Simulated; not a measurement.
# EuCd2P2 (P-3m1): the equilibrium volume, part 3 of 4

At what volume is EuCd2P2 (P-3m1) free of pressure?

DFT r²SCAN, scalar-relativistic, plane waves, PAW (the target; the first runs use scalar-relativistic PBE).

## (4) Volume 23.268 Å³/atom, shape and atoms relaxed

File input.yaml:

```yaml
crystal:
  lattice:
    - [4.3426051089, 0.0, 0.0]
    - [-2.1713025544, 3.7608063429, 0.0]
    - [0.0, 0.0, 7.1235313137]
  atoms:
    - { symbol: Cd, position: [0.6666666667, 0.3333333333, 0.36213492] }
    - { symbol: Cd, position: [0.3333333333, 0.6666666667, 0.63786508] }
    - { symbol: Eu, position: [0.0, 0.0, 0.0], spin: 7.52 }
    - { symbol: P, position: [0.6666666667, 0.3333333333, 0.7528087014] }
    - { symbol: P, position: [0.3333333333, 0.6666666667, 0.2471912986] }
basis:
  ecutwfc: 500
  ecutrho_ratio: 4
kpoints:
  mp_grid: { grid: [8, 8, 4] }
hamiltonian:
  xc: r2scan
scf:
  occupations: { method: gaussian, width: 0.05 }
output:
  forces: true
  stress: true
  eigenvalues: true
  populations: true
magnetization:
  spin_polarized: true
relax:
  f_tol: 0.01
  max_steps: 40
  cell: { stress_tol: 0.1, fix: [volume] }
```

Command:

```sh
$ dft run input.yaml --threads 4 --pin off --max-ram 7168MiB --backend cpu --events-out ev --progress --plain --runs-dir out
```

The program printed:

```text
Warning: where an SCF of this run starts from atoms to list the orders of its open shells, Eu (site 2, from 0) starts with 6.32 μB on its 4f shell and 0.68 μB on its 5d shell, in the place of the 7.52 μB that the deck gives it: its open shells can hold no more by Hund's first rule. To start from spheres of the given moment, type scf.initial_density.shell_occupations: []
Warning: RAYON_NUM_THREADS=4 ignored (pool sized by the plan → 4); use --threads N
Eu: projections on atomic orbitals take those of the free atom [Kr 4d10] 4f7 5s2 5p6 5d0 6s2, of charge +0.00 (hamiltonian.pseudopotentials.projection_atoms); the dataset's partial waves leave at most 1.0e-3 of an orbital's norm unspanned inside its sphere
Engine: dft, aarch64-unknown-linux-gnu
Pseudopotentials: kind: paw
Pseudopotential: Cd, paw, valence charge 20, recommended cutoff 500 eV (meta_gga), Cd.paw
Pseudopotential: Eu, paw, valence charge 17, recommended cutoff 500 eV (meta_gga), Eu.paw
Pseudopotential: P, paw, valence charge 5, recommended cutoff 500 eV (meta_gga), P.paw
Functional definition: r2SCAN
  parameter k0 = 0.174
  parameter k1 = 0.065
  parameter a1 = 4.9479
  exchange = r2scan_x(k0 = k0, k1 = k1, a1 = a1)
  correlation = r2scan_c
Crystal: 5 atoms, lattice volume = 116.339 Å³
Basis set: ecut = 500 eV, 2923 PW (Γ), exchange–correlation on 128×128×216 points (64 copies of the dense FFT grid, shifted against one another)
Bands: 45, of which v1, the nominal top of the filled ones, is band 34 counted from 1 (33 counted from 0)
Symmetry: 12 space group operations
Space group: P-3m1 (ITA 164), of the structure as read, at distance tolerance 4.9e-5 Å
Magnetic group: BNS 164.85 (UNI 1315), of the structure as read, at distance tolerance 4.9e-5 Å
k-points: 35 of 256
Non-local potential: Cd, projectors of the file, l = 0: 3, l = 1: 2, l = 2: 2, l = 3: 1
Non-local potential: Eu, projectors of the file, l = 0: 3, l = 1: 2, l = 2: 2, l = 3: 3
Non-local potential: P, projectors of the file, l = 0: 2, l = 1: 2, l = 2: 2
PAW form: soft (Blöchl's): semilocal exchange-correlation on the pseudo side does not see the compensation charge
PAW frozen core: Cd, regenerated for the run's functional (the file was generated under x = pbe(κ = 0.804, μ = 0.2195149727645171), c = pbe(β = 0.06672455060314922))
PAW frozen core: Eu, regenerated for the run's functional (the file was generated under x = pbe(κ = 0.804, μ = 0.2195149727645171), c = pbe(β = 0.06672455060314922))
PAW frozen core: P, regenerated for the run's functional (the file was generated under x = pbe(κ = 0.804, μ = 0.2195149727645171), c = pbe(β = 0.06672455060314922))
PAW one-centre angular grid: Cd, 590 points (default); XC on 160 Gauss nodes
PAW one-centre angular grid: Eu, 2702 points (default); XC on 160 Gauss nodes
PAW one-centre angular grid: P, 302 points (default); XC on 160 Gauss nodes
Initial density: superposition of atomic densities (chi_scale 0.1, normalization cell)
Starting moments: Σ|m| = 7.52 μB on 1 of 5 sites
Initial wavefunctions: pseudopotential atomic-orbital guess
Functional: x = r2scan, c = r2scan; τ floored in thin density (d = 2e-4 eV/Å³)
SCF iter   1: F=—  HF=-26838.494930 eV  |F-HF|=—  |Δ(HF+E_count)|=         —  Δρ=3.85e-2 (↑3.85e-2 ↓2.46e-2)  dr2=6.44e0  dr2_τ=2.60e-2  dr2_m=5.55e-1  M=6.997 μB ∫|m|=7.134 μB  β_m=1.00  ethr=3.10e-3  ⟨swp⟩=6.8  Hψ=11871  notcnv=0
Mixer restart at iter 1: flushing history
preconditioner: auto → Kerker (q_TF=auto, 2.489 Å⁻¹)  [metal: Δε(μ)=0.011 eV  Ē_g=11.689 eV  σ=0.050 eV  W_gap=0.13  n_scr=34 (ndim 8)  ℏωp=24.1 eV  f_vac=0.010  D(μ)=4.32/eV (n_scr^D=34)]
spin=Collinear: Kerker preconditioning applied to the charge; magnetization (m = ρ↑ − ρ↓) channel mixes plain (no charge-response kernel on spin).
SCF iter   2: F=—  HF=-26838.456976 eV  |F-HF|=—  |Δ(HF+E_count)|=   3.80e-2  Δρ=1.67e-2 (↑1.67e-2 ↓1.62e-2)  dr2=3.78e0  dr2_τ=1.01e-2  dr2_m=2.36e-3  M=6.999 μB ∫|m|=7.170 μB  β_m=1.00  ethr=3.10e-3  ⟨swp⟩=2.8  Hψ=5728  notcnv=0  defer=182  κ⁻¹=1.0e0(r=1)
SCF iter   3: F=—  HF=-26838.502922 eV  |F-HF|=—  |Δ(HF+E_count)|=   4.59e-2  Δρ=9.46e-3 (↑9.46e-3 ↓9.19e-3)  dr2=1.32e0  dr2_τ=4.19e-3  dr2_m=2.53e-3  M=7.000 μB ∫|m|=7.204 μB  β_m=1.00  ethr=3.10e-3  ⟨swp⟩=3.6  Hψ=5367  notcnv=0  defer=184  κ⁻¹=2.2e-1(r=2)
SCF iter   4: F=—  HF=-26838.698141 eV  |F-HF|=—  |Δ(HF+E_count)|=   1.95e-1  Δρ=6.97e-3 (↑6.97e-3 ↓5.34e-3)  dr2=3.45e-1  dr2_τ=1.79e-3  dr2_m=3.21e-3  M=7.000 μB ∫|m|=7.215 μB  β_m=1.00  ethr=1.97e-3  ⟨swp⟩=3.4  Hψ=5901  notcnv=0  defer=255  κ⁻¹=1.8e-2(r=3)
SCF iter   5: F=—  HF=-26838.720868 eV  |F-HF|=—  |Δ(HF+E_count)|=   2.27e-2  Δρ=5.02e-3 (↑5.02e-3 ↓4.28e-3)  dr2=2.33e-1  dr2_τ=7.47e-4  dr2_m=6.70e-4  M=7.000 μB ∫|m|=7.196 μB  β_m=1.00  ethr=5.15e-4  ⟨swp⟩=2.6  Hψ=4193  notcnv=0  defer=255  κ⁻¹=4.4e-3(r=4)
SCF iter   6: F=—  HF=-26838.690309 eV  |F-HF|=—  |Δ(HF+E_count)|=   3.06e-2  Δρ=3.32e-3 (↑3.32e-3 ↓2.77e-3)  dr2=3.88e-2  dr2_τ=3.74e-4  dr2_m=4.82e-3  M=7.000 μB ∫|m|=7.155 μB  β_m=1.00  ethr=3.48e-4  ⟨swp⟩=4.1  Hψ=6295  notcnv=0  defer=259  κ⁻¹=8.3e-4(r=5)
SCF iter   7: F=—  HF=-26838.683893 eV  |F-HF|=—  |Δ(HF+E_count)|=   6.42e-3  Δρ=1.87e-3 (↑1.56e-3 ↓1.87e-3)  dr2=1.61e-2  dr2_τ=2.40e-4  dr2_m=2.14e-4  M=7.000 μB ∫|m|=7.158 μB  β_m=1.00  ethr=5.79e-5  ⟨swp⟩=2.5  Hψ=5873  notcnv=0  defer=281  κ⁻¹=4.2e-4(r=6)
SCF iter   8: F=—  HF=-26838.686918 eV  |F-HF|=—  |Δ(HF+E_count)|=   3.03e-3  Δρ=2.13e-3 (↑2.13e-3 ↓9.56e-4)  dr2=7.66e-3  dr2_τ=4.06e-5  dr2_m=6.78e-4  M=7.000 μB ∫|m|=7.156 μB  β_m=1.00  ethr=2.40e-5  ⟨swp⟩=2.5  Hψ=4709  notcnv=0  defer=290  κ⁻¹=3.7e-4(r=7)
SCF iter   9: F=—  HF=-26838.697371 eV  |F-HF|=—  |Δ(HF+E_count)|=   1.05e-2  Δρ=1.28e-3 (↑1.28e-3 ↓4.33e-4)  dr2=2.91e-3  dr2_τ=1.02e-5  dr2_m=3.44e-4  M=7.000 μB ∫|m|=7.152 μB  β_m=1.00  ethr=1.14e-5  ⟨swp⟩=2.3  Hψ=4628  notcnv=0  defer=288  κ⁻¹=9.9e-5(r=8)
SCF iter  10: F=—  HF=-26838.700658 eV  |F-HF|=—  |Δ(HF+E_count)|=   3.29e-3  Δρ=5.42e-4 (↑5.42e-4 ↓2.82e-4)  dr2=8.90e-4  dr2_τ=4.94e-6  dr2_m=8.28e-5  M=7.000 μB ∫|m|=7.149 μB  β_m=1.00  ethr=4.35e-6  ⟨swp⟩=2.3  Hψ=5253  notcnv=0  defer=288  κ⁻¹=2.2e-5(r=8)
SCF iter  11: F=—  HF=-26838.700824 eV  |F-HF|=—  |Δ(HF+E_count)|=   1.65e-4  Δρ=2.09e-4 (↑2.09e-4 ↓2.08e-4)  dr2=2.80e-4  dr2_τ=3.01e-6  dr2_m=4.51e-7  M=7.000 μB ∫|m|=7.151 μB  β_m=1.00  ethr=1.33e-6  ⟨swp⟩=2.2  Hψ=5491  notcnv=0  defer=289  κ⁻¹=1.9e-5(r=8)
SCF iter  12: F=—  HF=-26838.700657 eV  |F-HF|=—  |Δ(HF+E_count)|=   1.67e-4  Δρ=4.14e-4 (↑4.14e-4 ↓9.81e-5)  dr2=2.04e-4  dr2_τ=8.34e-7  dr2_m=4.28e-5  M=7.000 μB ∫|m|=7.155 μB  β_m=1.00  ethr=4.19e-7  ⟨swp⟩=2.0  Hψ=5166  notcnv=0  defer=289  κ⁻¹=2.9e-5(r=8)
SCF iter  13: F=—  HF=-26838.700847 eV  |F-HF|=—  |Δ(HF+E_count)|=   1.90e-4  Δρ=1.90e-4 (↑1.90e-4 ↓6.63e-5)  dr2=5.06e-5  dr2_τ=9.06e-7  dr2_m=8.21e-6  M=7.000 μB ∫|m|=7.154 μB  β_m=1.00  ethr=3.04e-7  ⟨swp⟩=2.0  Hψ=5060  notcnv=0  defer=288  κ⁻¹=1.8e-5(r=8)
SCF iter  14: F=—  HF=-26838.700885 eV  |F-HF|=—  |Δ(HF+E_count)|=   3.75e-5  Δρ=9.64e-5 (↑9.64e-5 ↓4.28e-5)  dr2=1.57e-5  dr2_τ=2.80e-7  dr2_m=2.06e-6  M=7.000 μB ∫|m|=7.153 μB  β_m=1.00  ethr=7.56e-8  ⟨swp⟩=2.0  Hψ=4899  notcnv=0  defer=288  κ⁻¹=5.6e-5(r=8)
SCF iter  15: F=—  HF=-26838.700898 eV  |F-HF|=—  |Δ(HF+E_count)|=   1.35e-5  Δρ=2.35e-5 (↑2.35e-5 ↓1.95e-5)  dr2=1.43e-6  dr2_τ=2.08e-8  dr2_m=6.69e-8  M=7.000 μB ∫|m|=7.152 μB  β_m=1.00  ethr=2.35e-8  ⟨swp⟩=2.0  Hψ=4941  notcnv=0  defer=288  κ⁻¹=1.8e-5(r=8)
SCF iter  16: F=—  HF=-26838.700899 eV  |F-HF|=—  |Δ(HF+E_count)|=   1.25e-6  Δρ=1.22e-5 (↑1.22e-5 ↓1.07e-5)  dr2=5.27e-7  dr2_τ=8.96e-9  dr2_m=4.53e-9  M=7.000 μB ∫|m|=7.153 μB  β_m=1.00  ethr=2.14e-9  ⟨swp⟩=2.0  Hψ=4939  notcnv=0  defer=288  κ⁻¹=3.3e-5(r=8)
SCF iter  17: F=—  HF=-26838.700900 eV  |F-HF|=—  |Δ(HF+E_count)|=   1.53e-7  Δρ=5.79e-6 (↑5.79e-6 ↓5.18e-6)  dr2=1.19e-7  dr2_τ=2.46e-9  dr2_m=1.11e-9  M=7.000 μB ∫|m|=7.153 μB  β_m=1.00  ethr=7.86e-10  ⟨swp⟩=2.0  Hψ=4638  notcnv=0  defer=288  κ⁻¹=1.3e-5(r=8)
SCF iter  18: F=-26838.700900 eV  HF=-26838.700900 eV  |F-HF|=1.10e-8  |Δ(HF+E_count)|=   8.75e-9  Δρ=4.36e-6 (↑4.36e-6 ↓3.52e-6)  dr2=6.32e-8  dr2_τ=1.18e-9  dr2_m=2.10e-9  M=7.000 μB ∫|m|=7.153 μB  ethr=1.49e-10  ⟨swp⟩=12.5  Hψ=17482  notcnv=0
SCF 1 converged in 18 iterations: F = -26838.700900 eV  dr2 = 6.32e-8
relax step   1: F+E_penalty+E_count = -26838.70089964 eV  Δ(F+E_penalty+E_count) = +0.000e0 eV  max|allowed force component| = 1.047e-2 eV/Å  Δτ_max = 0.0000 Å  P = -0.282 GPa  Ω = 116.339 Å³  fix = [volume]  reactions: volume -0.282 GPa  (18 SCF iters, dr2 threshold 1.00e-7 eV, accepted)
[... 16 lines left out ...]
relax step   2: F+E_penalty+E_count = -26838.70093160 eV  Δ(F+E_penalty+E_count) = -3.197e-5 eV  max|allowed force component| = 5.697e-3 eV/Å  Δτ_max = 0.0023 Å  P = -0.289 GPa  Ω = 116.339 Å³  energy of the carried Pulay correction = +7.975e-17 eV  fix = [volume]  reactions: volume -0.289 GPa  (9 SCF iters, dr2 threshold 6.85e-9 eV, accepted)
[... 14 lines left out ...]
relax step   3: F+E_penalty+E_count = -26838.70093938 eV  Δ(F+E_penalty+E_count) = -7.782e-6 eV  max|allowed force component| = 5.701e-3 eV/Å  Δτ_max = 0.0000 Å  P = -0.289 GPa  Ω = 116.339 Å³  fix = [volume]  reactions: volume -0.289 GPa  stress off target by 7.37e-3 GPa on what of the cell is left free  SCF on the basis re-selected at this cell (its energy is not comparable with the rows above)  (8 SCF iters)
basis re-selected at this cell: Δ(F+E_penalty+E_count) = -7.782e-6 eV, ΔP = +0.000 GPa vs the last step (what re-selecting the basis moved, of the pressure what is left beyond the Pulay correction that the steps carried, after the strain that the cell walked since its last selection, with what the two solves' SCF thresholds leave and, on support functions, any second-order correction that the steps lacked; it is no measure of the basis error at this ecutwfc). This SCF's stress stands 7.37e-3 GPa from its target on what of the cell is left free (relax.cell.stress_tol is 1.00e-1 GPa) and its largest allowed force component is 5.70e-3 eV/Å (relax.f_tol is 1.00e-2 eV/Å): within both
SCF converged after 8 iterations
Stability not checked: this state was not tested for a lower state beside it, because the mixer in use, unlike msr1, does not test its closes by its own steps (another_mixer; see scf.mixing.algorithm and scf.lower_state_search)
Magnetization: 7.0000 μB (37.0000 up, 30.0000 down)
Absolute magnetization: 7.1566 μB (∫|ρ↑−ρ↓|, with the PAW one-centre terms)
Spin contamination: 0.0174 ħ² per cell (⟨S²⟩ above its minimum at these occupations)
Per-site moments (μB) at R_I (Å): [(0.0005454643097415488, 1.0876796782448146), (0.0005454643097414541, 1.0876796782448146), (6.838028127019382, 1.263550822597663), (-0.024621218284718933, 1.0876796782448146), (-0.024621218284719155, 1.0876796782448146)]
Free energy (F): -26838.700939 eV
Harris-Foulkes:  -26838.700939 eV  (|F-HF|=7.28e-12)
Internal energy: -26838.700689 eV  (E = F + TS)
E sigma→0 (E₀):  -26838.700814 eV
Entropy (-TS):   -0.000250 eV (-0.050 meV/atom)
Fermi energy:    11.612647 eV
--- Per-component energies (eV) ---
  E_band       = -940.918766
  E_kinetic    = 1501.843469
  E_local      = -9474.090407  (includes V_loc(G=0)·N_el)
  E_nonlocal   = 608.925616
  E_hartree    = 4287.850097
  E_xc         = -626.050671
  E_vxc        = -849.398482  (∫ρ·V_xc dr)
  E_paw        = -15770.543845  (= ΣΔE_a)
  E_vpaw       = -1357.375293  (= ΣTr[D̂ρ^β])
  E_aug_tail   = 0.000013  (compensation charges beyond the density's cutoff)
  E_vtau       = 53.476169  (kinetic-family band-sum trace: ∫τ·v_τ [+ j·A + Jᵃ·Aᵃ] dr)
  E_ewald      = -7365.604479
  E_core_change = -1.030482  (= ΣΔE_core)
  E_smearing   = -0.000250  (= −TS)
  E_closure    = -0.000000  (closes the sum)
  Σ components = -26838.700939   (vs F -26838.700939, Δ=0.00e0)
--- Forces (eV/Å), atoms counted from 1 ---
  atom   1  Cd    -0.00000000    -0.00000000     0.00099919
  atom   2  Cd     0.00000000     0.00000000    -0.00099919
  atom   3  Eu     0.00000000     0.00000000     0.00000000
  atom   4  P     -0.00000000    -0.00000000    -0.00570112
  atom   5  P      0.00000000     0.00000000     0.00570112
  max |Σ_I F_I| component: 9.25e-18 eV/Å
--- Stress (GPa, compression-positive) ---
       -0.292559      -0.000000       0.000000
       -0.000000      -0.292559      -0.000000
        0.000000      -0.000000      -0.281511
  P = ⅓ Tr σ = -0.2889 GPa (-2.889 kbar)
--- Band table (eV; the first three rows and the last of 70) ---
  k-point 0 ↑: bands = ["-94.8966", "-94.8956", "-55.0556", "-55.0481", "-55.0430", "-55.0430", "-55.0371", "-55.0371", "-31.2802", "-9.5873", "-9.4376", "-9.4376", "-0.8907", "-0.2879", "1.3025", "1.3025", "1.3406", "1.3406", "1.6612", "1.6612", "1.8222", "1.9847", "1.9847", "2.1575", "5.6126", "9.0133", "9.0133", "9.9981", "10.1156", "10.1156", "11.1405", "11.2033", "11.2033", "11.2527", "11.5362", "11.5988", "11.5988", "11.6314", "12.0077", "12.8405", "13.1576", "13.1576", "14.3817", "14.3817", "15.6334"]
[... 3 lines left out ...]
--- Relaxed structure (2 steps of the walk, 2 accepted, 1 SCFs on fresh bases) ---
  F+E_penalty+E_count = -26838.70093938 eV   max|allowed force component| = 5.701e-3 eV/Å   (the final SCF, on the basis selected at the relaxed cell)
  cell:  # Å, volume = 116.3394 Å³
    - [4.341785758676475, -2.886195647424316e-11, -2.6264620747377887e-20]
    - [-2.170892879313242, 3.760096764817751, 5.252924149474154e-20]
    - [-4.3084011472994626e-20, 7.462369686622576e-20, 7.126220169381966]
  atoms:
    - { symbol: Cd, position: [0.6666666666666666, 0.3333333333333334, 0.36181684356475596] }
    - { symbol: Cd, position: [0.33333333333333326, 0.6666666666666666, 0.6381831564352441] }
    - { symbol: Eu, position: [-2.0510904507861078e-34, -5.505135073421226e-35, -7.24454326306137e-71] }
    - { symbol: P, position: [0.6666666666666666, 0.3333333333333334, 0.7529606463910843] }
    - { symbol: P, position: [0.33333333333333326, 0.6666666666666666, 0.2470393536089158] }
--- Löwdin populations: 5 sites ---
  site symbol       q [e]    m [muB]
     0     Cd     18.7393     0.0031
     1     Cd     18.7393     0.0031
     2     Eu     17.0264     7.0582
     3      P      6.0138    -0.0418
     4      P      6.0138    -0.0418
  spilling = 0.006976 (of n_electrons = 67.000000)
```

Run time: 66 s. Hardware: 4 threads of Arm Neoverse V1, shared host; peak memory 0.95 GiB.

Relaxation path:

```
step  energy from step 1 (meV/atom)  largest force component (eV/Å)  pressure (GPa)  volume (Å³/atom)
   1                            0.0                           0.010           -0.28            23.268
   2                            0.0                           0.006           -0.29            23.268
   3                            0.0                           0.006           -0.29            23.268
```

Step 1 is the start. Step 3 repeats the geometry before it on a plane-wave basis chosen anew for the final cell, which leaves the energy as it was. The run keeps the 12 symmetry operations that it found, so it can't reach a distortion that breaks them.

This gives: volume 23.268 Å³/atom, pressure -0.29 GPa, mesh gap 0.03 eV, spin moments in the atoms' spheres Eu 6.84 μB.

[end of part 3 of 4]
